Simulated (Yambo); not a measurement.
Crystal: Si.

```xyz
2
Lattice="0.0000 2.6083 2.6083 2.6083 0.0000 2.6083 2.6083 2.6083 0.0000" Properties=species:S:1:pos:R:3 pbc="T T T"
Si    2.6083    2.6083    2.6083
Si    3.9125    3.9125    3.9125
```

The cell isn't the ideal one: cell squeezed.

Base run:

```yaml
Program: Yambo 5.3.0
Functional: PBEsol
Potentials_or_basis: PseudoDojo 0.4.1 SR PBEsol standard
Cutoff: 490 eV
Density_cutoff: 1959 eV
k_mesh: 6 × 6 × 6
Occupations: fixed
Spin: no spin polarisation
```

Its results: band gap on the k mesh, mean-field level 0.33 eV, indirect (least direct gap 2.55 eV).

The run is repeated on the same cell with these changes: functional from PBEsol to PBE; potentials or basis from PseudoDojo 0.4.1 SR PBEsol standard to PseudoDojo 0.4.1 SR PBE standard. What comes out?

Band gap on the k mesh, mean-field level 0.44 eV, indirect (least direct gap 2.59 eV).

A k mesh can miss the band edges.

Of two timed runs behind this, the shorter took 1.8 s of wall time and the longer 3.2 s, on one thread of Intel Xeon 6975P-C (Granite Rapids) or Intel Xeon Platinum 8488C (Sapphire Rapids). Shared hosts. The ground-state runs before Yambo's aren't counted.
